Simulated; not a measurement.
Run this with the program's Python interface and show what comes out.

The script, `run_eos.py`:
```python
import dft as az
from ase.eos import EquationOfState
from ase.units import GPa
import numpy as np

vectors0 = np.array([
    [3.16, 0.0, 0.0],
    [0.0, 3.16, 0.0],
    [0.0, 0.0, 3.16],
])
sites = [
    ('Sb', (0.0, 0.0, 0.0)),
]


def make_crystal(cell):
    crystal = az.Crystal(lattice=az.Lattice.of(cell))
    for symbol, position in sites:
        crystal = crystal.atom(symbol, position)
    return crystal


def main() -> None:
    volumes, energies = [], []
    for scale in np.linspace(0.9, 1.1, 9):
        cell = vectors0 * scale ** (1 / 3)
        calc = (
            make_crystal(cell).calculation()
            .functional(az.Functional.PBESOL)
            .pseudopotentials('paw')
            .basis(470)
            .occupations('cold', width=5.0)
            .scf(max_iterations=50)
            .kpoints(7, 7, 7)
        )
        data = calc.run().report
        volumes.append(abs(np.linalg.det(cell)) / len(sites))
        energies.append(data['free_energy_ev'] / len(sites))
        print(f'V = {volumes[-1]:8.4f} A^3/atom  F = {energies[-1]:.5f} eV/atom')

    eos = EquationOfState(volumes, energies, eos='birchmurnaghan')
    v0, e0, bulk = eos.fit()
    print(f'V0 = {v0:.4f} A^3/atom, E0 = {e0:.5f} eV/atom, B = {bulk / GPa:.1f} GPa')
    eos.plot('eos.png')


if __name__ == '__main__':
    main()
```

```console
$ python run_eos.py
V =  28.3990 A^3/atom  F = -6408.38427 eV/atom
V =  29.1879 A^3/atom  F = -6408.42245 eV/atom
V =  29.9768 A^3/atom  F = -6408.45441 eV/atom
V =  30.7656 A^3/atom  F = -6408.48105 eV/atom
V =  31.5545 A^3/atom  F = -6408.50314 eV/atom
V =  32.3434 A^3/atom  F = -6408.52137 eV/atom
V =  33.1322 A^3/atom  F = -6408.53626 eV/atom
V =  33.9211 A^3/atom  F = -6408.54831 eV/atom
V =  34.7099 A^3/atom  F = -6408.55793 eV/atom
UserWarning: The minimum volume of your fit is not in your volumes.  You may not have a minimum in your dataset!
V0 = 39.9041 A^3/atom, E0 = -6408.58112 eV/atom, B = 7.4 GPa
```
(Warnings from the package without file and line.)

Caveats:
- The input holds a mistake (the smearing width is far too large), so what it prints is no property of Sb.
- The free energy holds a sizeable smearing term, which stands for no physical temperature.
- This isn't the structure that Sb takes at ambient conditions.

(Lines on the test bed's own set-up are left out of the output.)

Timing: 10 timed runs behind this needed 0.27 to 4.6 s of wall time each (median 0.29 s), on one thread (processor not recorded). The program was a development build.
